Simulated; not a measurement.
# HfTe3: further runs on a relaxed guess, part 3 of 3

The task, for HfTe3: compute bands, density of states and charges, tighten the relaxation and test it by its phonons.

DFT PBE, scalar-relativistic, plane waves, PAW.

## (6) The same system, input altered

Input file input.yaml:

```yaml
crystal:
  lattice:
    - [5.9437197894, 0.0, -0.1657390446]
    - [0.0, 3.9158214169, 0.0]
    - [-0.9579298471, 0.0, 10.6004841393]
  atoms:
    - { symbol: Hf, position: [0.2839698111, 0.75, 0.1608298999] }
    - { symbol: Hf, position: [0.7160301889, 0.25, 0.8391701001] }
    - { symbol: Te, position: [0.4398652384, 0.75, 0.6806161492] }
    - { symbol: Te, position: [0.5601347616, 0.25, 0.3193838508] }
    - { symbol: Te, position: [0.7606701835, 0.75, 0.0495511913] }
    - { symbol: Te, position: [0.2393298165, 0.25, 0.9504488087] }
    - { symbol: Te, position: [0.9246409578, 0.75, 0.6797671595] }
    - { symbol: Te, position: [0.0753590422, 0.25, 0.3202328405] }
basis:
  ecutwfc: 420
kpoints:
  mp_grid: { grid: [6, 10, 4] }
hamiltonian:
  xc: pbe
scf:
  occupations: { method: fixed }
  max_iter: 80
output:
  forces: true
  eigenvalues: true
  stress: true
```

Command:

```bash
dft run input.yaml --threads 1 --pin off --max-ram 2560MiB --backend cpu --events-out ev --progress --plain --runs-dir out
```

The log of the run, cut to the lines that bear on the results:

```text
Warning: RAYON_NUM_THREADS=1 ignored (pool sized by the plan → 1); use --threads N
[...]
Pseudopotentials: kind: paw
Pseudopotential: Hf, paw, valence charge 26, recommended cutoff 420 eV (normal), Hf.paw
Pseudopotential: Te, paw, valence charge 16, recommended cutoff 420 eV (normal), Te.paw
Functional definition: PBE
[...]
Crystal: 8 atoms, lattice volume = 246.100 Å³
[...]
  atom   5  Te    -0.00466226     0.00000000     0.03074408
  atom   6  Te     0.00466226    -0.00000000    -0.03074408
  atom   7  Te    -0.34921423    -0.00000000     0.03669662
  atom   8  Te     0.34921423     0.00000000    -0.03669662
[...]
--- Stress (GPa, compression-positive) ---
       -0.569243      -0.000000      -0.032228
       -0.000000       0.614539      -0.000000
       -0.032227      -0.000000      -0.414772
  P = ⅓ Tr σ = -0.1232 GPa (-1.232 kbar)
--- Band table (eV; the first three rows and the last of 84) ---
[...]
```

Wall time 70 s (1 thread of Intel Xeon 6975P-C (Granite Rapids), shared host); peak memory 1.3 GiB.

## (7) Can this result be trusted?

The program finished normally, with warnings (band overlap at count, metallic iterate). That alone doesn't make the input a sound one.

Look at the input: scf.occupations.method is fixed; scf.occupations.width is missing. The risk: fixed occupations where they can't hold. The run converged, but that does not make its result sound.

To undo it: set scf.occupations.method to fermi_dirac and scf.occupations.width to 0.15.

| run | ending | energy change | pressure (GPa) | gap (eV) | force (eV/Å) | cycles | time |
| --- | --- | --- | --- | --- | --- | --- | --- |
| step 5 | converged | 0 | 0.0 | 0.00 | 0.00 | 83 | 13 min |
| altered | converged | +24.4 meV/atom (σ→0) | -0.1 | 0.00 | 0.35 | 11 | 70 s |

Changing the smearing moves the energy by +24.4 meV/atom (σ→0 values), and the largest force goes from 0.00 to 0.35 eV/Å.

## (8) Force constants and dispersion

Input file input.yaml:

```yaml
crystal:
  lattice:
    - [5.9437197894, 0.0, -0.1657390446]
    - [0.0, 3.9158214169, 0.0]
    - [-0.9579298471, 0.0, 10.6004841393]
  atoms:
    - { symbol: Hf, position: [0.2839698111, 0.75, 0.1608298999] }
    - { symbol: Hf, position: [0.7160301889, 0.25, 0.8391701001] }
    - { symbol: Te, position: [0.4398652384, 0.75, 0.6806161492] }
    - { symbol: Te, position: [0.5601347616, 0.25, 0.3193838508] }
    - { symbol: Te, position: [0.7606701835, 0.75, 0.0495511913] }
    - { symbol: Te, position: [0.2393298165, 0.25, 0.9504488087] }
    - { symbol: Te, position: [0.9246409578, 0.75, 0.6797671595] }
    - { symbol: Te, position: [0.0753590422, 0.25, 0.3202328405] }
basis:
  ecutwfc: 420
kpoints:
  mp_grid: { grid: [6, 10, 4] }
hamiltonian:
  xc: pbe
scf:
  occupations: { method: fermi_dirac, width: 0.15 }
output:
  eigenvalues: true
phonons:
  method: dfpt
  eigenvectors: true
  qmesh: [1, 2, 1]
  temperatures: { t_max: 1000, t_step: 100 }
  qpath:
    path:
      - [0.0, 0.0, 0.0]
      - [0.0, 0.5, 0.0]
      - [0.0, 0.5, 0.5]
      - [0.0, 0.0, 0.5]
      - [0.0, 0.0, 0.0]
      - [-0.5, 0.0, 0.5]
      - [-0.5, 0.5, 0.5]
      - [0.0, 0.5, 0.0]
      - [-0.5, 0.5, 0.0]
      - [-0.5, 0.0, 0.0]
      - [0.0, 0.0, 0.0]
    npoints: 8
```

Command:

```bash
dft run input.yaml --threads 1 --pin off --max-ram 2560MiB --backend cpu --events-out ev --progress --plain --runs-dir out
```

The log of the run:

```text
Warning: RAYON_NUM_THREADS=1 ignored (pool sized by the plan → 1); use --threads N
band count auto-derived: 91 (N_el = 148.0; filled up to band 74; 89 by the electrons, moments and atoms)
Engine: dft, x86_64-unknown-linux-gnu
Pseudopotentials: kind: paw
Pseudopotential: Hf, paw, valence charge 26, recommended cutoff 420 eV (normal), Hf.paw
Pseudopotential: Te, paw, valence charge 16, recommended cutoff 420 eV (normal), Te.paw
Functional definition: PBE
  parameter kappa = 0.804
  parameter beta = 0.06672455060314922
  exchange = pbe_x(kappa = kappa, mu = beta*pi^2/3)
  correlation = pbe_c(beta = beta)
Crystal: 8 atoms, lattice volume = 246.100 Å³
Basis set: ecut = 420 eV, 4805 PW (Γ), exchange–correlation on 80×60×144 points (8 copies of the dense FFT grid, shifted against one another)
Bands: 91, of which v1, the nominal top of the filled ones, is band 74 counted from 1 (73 counted from 0)
Symmetry: 4 space group operations
k-points: 84 of 240
Non-local potential: Hf, projectors of the file, l = 0: 3, l = 1: 2, l = 2: 2, l = 3: 3
Non-local potential: Te, projectors of the file, l = 0: 2, l = 1: 2, l = 2: 2, l = 3: 2
PAW form: soft (Blöchl's): semilocal exchange-correlation on the pseudo side does not see the compensation charge
PAW one-centre angular grid: Hf, 590 points (default); XC on 64 Gauss nodes
PAW one-centre angular grid: Te, 590 points (default); XC on 64 Gauss nodes
Initial density: superposition of atomic densities (neutral atoms: chi_scale 0, normalization atom), corrected by the library's trained network
Initial wavefunctions: pseudopotential atomic-orbital guess
Functional: x = pbe(κ = 0.804, μ = 0.2195149727645171), c = pbe(β = 0.06672455060314922)
SCF iter   1: F=—  HF=-73327.521956 eV  |F-HF|=—  |Δ(HF+E_count)|=         —  Δρ=2.56e-3  dr2=2.13e-2  ethr=1.77e-3  ⟨swp⟩=6.5  Hψ=28705  notcnv=0  defer=15
preconditioner: auto → LDOS  [metal: Δε(μ)=0.042 eV  Ē_g=11.331 eV  σ=0.150 eV  W_gap=0.07  n_scr=66 (ndim 8)  ℏωp=20.1 eV  f_vac=0.090  D(μ)=2.44/eV (n_scr^D=10)  β→1.0]
SCF iter   2: F=—  HF=-73327.531547 eV  |F-HF|=—  |Δ(HF+E_count)|=   9.59e-3  Δρ=1.36e-3  dr2=1.01e-2  ethr=1.44e-5  ⟨swp⟩=2.1  Hψ=14929  notcnv=0  defer=19
SCF iter   3: F=—  HF=-73327.529409 eV  |F-HF|=—  |Δ(HF+E_count)|=   2.14e-3  Δρ=6.24e-4  dr2=2.05e-3  ethr=6.83e-6  ⟨swp⟩=2.0  Hψ=13639  notcnv=0  defer=19
SCF iter   4: F=—  HF=-73327.528955 eV  |F-HF|=—  |Δ(HF+E_count)|=   4.53e-4  Δρ=1.54e-4  dr2=1.02e-4  ethr=1.38e-6  ⟨swp⟩=2.0  Hψ=13585  notcnv=0  defer=19
SCF iter   5: F=—  HF=-73327.528942 eV  |F-HF|=—  |Δ(HF+E_count)|=   1.35e-5  Δρ=4.10e-5  dr2=1.31e-5  ethr=6.88e-8  ⟨swp⟩=2.0  Hψ=13642  notcnv=0  defer=19
SCF iter   6: F=—  HF=-73327.528943 eV  |F-HF|=—  |Δ(HF+E_count)|=   1.28e-6  Δρ=9.03e-6  dr2=2.32e-7  ethr=8.83e-9  ⟨swp⟩=2.0  Hψ=10575  notcnv=0  defer=19
SCF iter   7: F=—  HF=-73327.529010 eV  |F-HF|=—  |Δ(HF+E_count)|=   6.68e-5  Δρ=2.77e-6  dr2=1.55e-8  ethr=1.57e-10  ⟨swp⟩=2.0  Hψ=13715  notcnv=0  defer=19
SCF iter   8: F=—  HF=-73327.529010 eV  |F-HF|=—  |Δ(HF+E_count)|=   1.55e-8  Δρ=8.47e-7  dr2=1.37e-9  ethr=1.05e-11  ⟨swp⟩=2.0  Hψ=13617  notcnv=0  defer=19
SCF iter   9: F=—  HF=-73327.529010 eV  |F-HF|=—  |Δ(HF+E_count)|=  9.02e-10  Δρ=2.92e-7  dr2=1.76e-10  ethr=1.00e-12  ⟨swp⟩=2.0  Hψ=13807  notcnv=0  defer=19
SCF iter  10: F=—  HF=-73327.529010 eV  |F-HF|=—  |Δ(HF+E_count)|=  2.91e-11  Δρ=8.41e-8  dr2=1.85e-11  ethr=1.00e-12  ⟨swp⟩=2.0  Hψ=8709  notcnv=0  defer=19
SCF iter  11: F=-73327.529010 eV  HF=-73327.529010 eV  |F-HF|=0.00e0  |Δ(HF+E_count)|=  1.46e-11  Δρ=2.93e-8  dr2=1.21e-12  ethr=1.00e-12  ⟨swp⟩=12.0  Hψ=37924  notcnv=0
SCF 1 converged in 11 iterations: F = -73327.529010 eV  dr2 = 1.21e-12
phonons: the bands overlap, so this run is a metal and interpolates without the dipole-dipole term. If the crystal is really an insulator or semiconductor, its LO-TO splitting is missing
the run's response loops start from zero, take more passes and end by a threshold: the memory limit or budget leaves too little room for the subspace of the ground state's own states beside the solves, or none could be made (phonons.method)
NSCF: frozen V_eff on 84 k-points
WARN: eigensolver did not converge (k=74): 1 band(s) unlocked after 20 sweeps at ethr=2.85e-12 eV (storage-precision floor; scheduled 1.00e-12 eV) (lowest unlocked band 90, counted from 0; max residual 5.59e-6 eV among the unlocked bands, 5.59e-6 eV over every band; other slots of this pass that fall short are told together in one closing line; warning suppressed until the next SCF loop or pass starts)
NSCF: frozen V_eff on 84 k-points
NSCF: frozen V_eff on 84 k-points
DFPT response loops at q = (0, 0, 0) (fractional): preconditioner auto → Kerker (q_TF=auto, 2.507 Å⁻¹) (partly filled bands, converged f_vac=0.091); β = 1.00, the filter's whole step (`scf.mixing.beta` (0.50) is not read by the response loops under this deck's `scf.mixing.preconditioner`; to damp them name `kerker` or `kerker_dos`, under which they read `scf.mixing.beta`, and type it under 1.00, their step now; both keys bind the ground state too); Broyden in place of MSR1
```

It took 30 min on 1 thread of Intel Xeon 6975P-C (Granite Rapids), shared host.

It was stopped at the time limit.

## (9) Linear response at Γ

Edit input.yaml of step 8 so:

```diff
@@ -27,17 +27 @@
   eigenvectors: true
-  qmesh: [1, 2, 1]
-  temperatures: { t_max: 1000, t_step: 100 }
-  qpath:
-    path:
-      - [0.0, 0.0, 0.0]
-      - [0.0, 0.5, 0.0]
-      - [0.0, 0.5, 0.5]
-      - [0.0, 0.0, 0.5]
-      - [0.0, 0.0, 0.0]
-      - [-0.5, 0.0, 0.5]
-      - [-0.5, 0.5, 0.5]
-      - [0.0, 0.5, 0.0]
-      - [-0.5, 0.5, 0.0]
-      - [-0.5, 0.0, 0.0]
-      - [0.0, 0.0, 0.0]
-    npoints: 8
```

Command:

```bash
dft run input.yaml --threads 1 --pin off --max-ram 2560MiB --backend cpu --events-out ev --progress --plain --runs-dir out
```

The log of the run:

```text
Warning: RAYON_NUM_THREADS=1 ignored (pool sized by the plan → 1); use --threads N
band count auto-derived: 91 (N_el = 148.0; filled up to band 74; 89 by the electrons, moments and atoms)
zone centre: on kpoints.mp_grid the ground state, and the responses unless they are solved on pairs of k-points, stand on 84 of the mesh's 240 k-points, reduced under 2 symmetry operations, with k and −k counted as one. Each operation leaves every solved displacement unchanged or reverses it
Engine: dft, x86_64-unknown-linux-gnu
Pseudopotentials: kind: paw
Pseudopotential: Hf, paw, valence charge 26, recommended cutoff 420 eV (normal), Hf.paw
Pseudopotential: Te, paw, valence charge 16, recommended cutoff 420 eV (normal), Te.paw
Functional definition: PBE
  parameter kappa = 0.804
  parameter beta = 0.06672455060314922
  exchange = pbe_x(kappa = kappa, mu = beta*pi^2/3)
  correlation = pbe_c(beta = beta)
Crystal: 8 atoms, lattice volume = 246.100 Å³
Basis set: ecut = 420 eV, 4805 PW (Γ), exchange–correlation on 80×60×144 points (8 copies of the dense FFT grid, shifted against one another)
Bands: 91, of which v1, the nominal top of the filled ones, is band 74 counted from 1 (73 counted from 0)
Symmetry: 4 space group operations
k-points: 84 of 240 (irreducible under 2 space group operations, time reversal used)
Non-local potential: Hf, projectors of the file, l = 0: 3, l = 1: 2, l = 2: 2, l = 3: 3
Non-local potential: Te, projectors of the file, l = 0: 2, l = 1: 2, l = 2: 2, l = 3: 2
PAW form: soft (Blöchl's): semilocal exchange-correlation on the pseudo side does not see the compensation charge
PAW one-centre angular grid: Hf, 590 points (default); XC on 64 Gauss nodes
PAW one-centre angular grid: Te, 590 points (default); XC on 64 Gauss nodes
Initial density: superposition of atomic densities (neutral atoms: chi_scale 0, normalization atom), corrected by the library's trained network
Initial wavefunctions: pseudopotential atomic-orbital guess
Functional: x = pbe(κ = 0.804, μ = 0.2195149727645171), c = pbe(β = 0.06672455060314922)
SCF iter   1: F=—  HF=-73327.521956 eV  |F-HF|=—  |Δ(HF+E_count)|=         —  Δρ=2.56e-3  dr2=2.13e-2  ethr=1.77e-3  ⟨swp⟩=6.5  Hψ=28705  notcnv=0  defer=15
preconditioner: auto → LDOS  [metal: Δε(μ)=0.042 eV  Ē_g=11.331 eV  σ=0.150 eV  W_gap=0.07  n_scr=66 (ndim 8)  ℏωp=20.1 eV  f_vac=0.090  D(μ)=2.44/eV (n_scr^D=10)  β→1.0]
SCF iter   2: F=—  HF=-73327.531547 eV  |F-HF|=—  |Δ(HF+E_count)|=   9.59e-3  Δρ=1.36e-3  dr2=1.01e-2  ethr=1.44e-5  ⟨swp⟩=2.1  Hψ=14929  notcnv=0  defer=19
SCF iter   3: F=—  HF=-73327.529409 eV  |F-HF|=—  |Δ(HF+E_count)|=   2.14e-3  Δρ=6.24e-4  dr2=2.05e-3  ethr=6.83e-6  ⟨swp⟩=2.0  Hψ=13639  notcnv=0  defer=19
SCF iter   4: F=—  HF=-73327.528955 eV  |F-HF|=—  |Δ(HF+E_count)|=   4.53e-4  Δρ=1.54e-4  dr2=1.02e-4  ethr=1.38e-6  ⟨swp⟩=2.0  Hψ=13585  notcnv=0  defer=19
SCF iter   5: F=—  HF=-73327.528942 eV  |F-HF|=—  |Δ(HF+E_count)|=   1.35e-5  Δρ=4.10e-5  dr2=1.31e-5  ethr=6.88e-8  ⟨swp⟩=2.0  Hψ=13642  notcnv=0  defer=19
SCF iter   6: F=—  HF=-73327.528943 eV  |F-HF|=—  |Δ(HF+E_count)|=   1.28e-6  Δρ=9.03e-6  dr2=2.32e-7  ethr=8.83e-9  ⟨swp⟩=2.0  Hψ=10575  notcnv=0  defer=19
SCF iter   7: F=—  HF=-73327.529010 eV  |F-HF|=—  |Δ(HF+E_count)|=   6.68e-5  Δρ=2.77e-6  dr2=1.55e-8  ethr=1.57e-10  ⟨swp⟩=2.0  Hψ=13715  notcnv=0  defer=19
SCF iter   8: F=—  HF=-73327.529010 eV  |F-HF|=—  |Δ(HF+E_count)|=   1.55e-8  Δρ=8.47e-7  dr2=1.37e-9  ethr=1.05e-11  ⟨swp⟩=2.0  Hψ=13617  notcnv=0  defer=19
SCF iter   9: F=—  HF=-73327.529010 eV  |F-HF|=—  |Δ(HF+E_count)|=  9.02e-10  Δρ=2.92e-7  dr2=1.76e-10  ethr=1.00e-12  ⟨swp⟩=2.0  Hψ=13807  notcnv=0  defer=19
SCF iter  10: F=—  HF=-73327.529010 eV  |F-HF|=—  |Δ(HF+E_count)|=  2.91e-11  Δρ=8.41e-8  dr2=1.85e-11  ethr=1.00e-12  ⟨swp⟩=2.0  Hψ=8709  notcnv=0  defer=19
SCF iter  11: F=-73327.529010 eV  HF=-73327.529010 eV  |F-HF|=0.00e0  |Δ(HF+E_count)|=  1.46e-11  Δρ=2.93e-8  dr2=1.21e-12  ethr=1.00e-12  ⟨swp⟩=12.0  Hψ=37924  notcnv=0
SCF 1 converged in 11 iterations: F = -73327.529010 eV  dr2 = 1.21e-12
DFPT response loops at Γ: preconditioner auto → Kerker (q_TF=auto, 2.507 Å⁻¹) (partly filled bands, converged f_vac=0.091); β = 1.00, the filter's whole step (`scf.mixing.beta` (0.50) is not read by the response loops under this deck's `scf.mixing.preconditioner`; to damp them name `kerker` or `kerker_dos`, under which they read `scf.mixing.beta`, and type it under 1.00, their step now; both keys bind the ground state too); Broyden in place of MSR1
the run's response loops start from zero, take more passes and end by a threshold: the memory limit or budget leaves too little room for the subspace of the ground state's own states beside the solves, or none could be made (phonons.method)
```

Wall time 10 min (1 thread of Intel Xeon 6975P-C (Granite Rapids), shared host).

Time ran out before the run ended; nothing from it is used below.

## (10) Outcome

This closing draws on all 3 parts.

```
                 quantity                          value
                      gap                   none (metal)
states at the Fermi level           2.53 per eV per cell
            Bader charges  Hf +1.63, Te -0.76 to -0.44 e
```

In words: It comes out metallic. Of the projected weight within 0.25 eV of the Fermi level, the largest part is Te 5p (78 %). Bader charges go up to 1.6 e. Spin-orbit coupling is left out, which matters for the bands of Hf, Te. Layers here are held mostly by dispersion, which this level lacks, so their spacing and the stiffness across them are unreliable there.
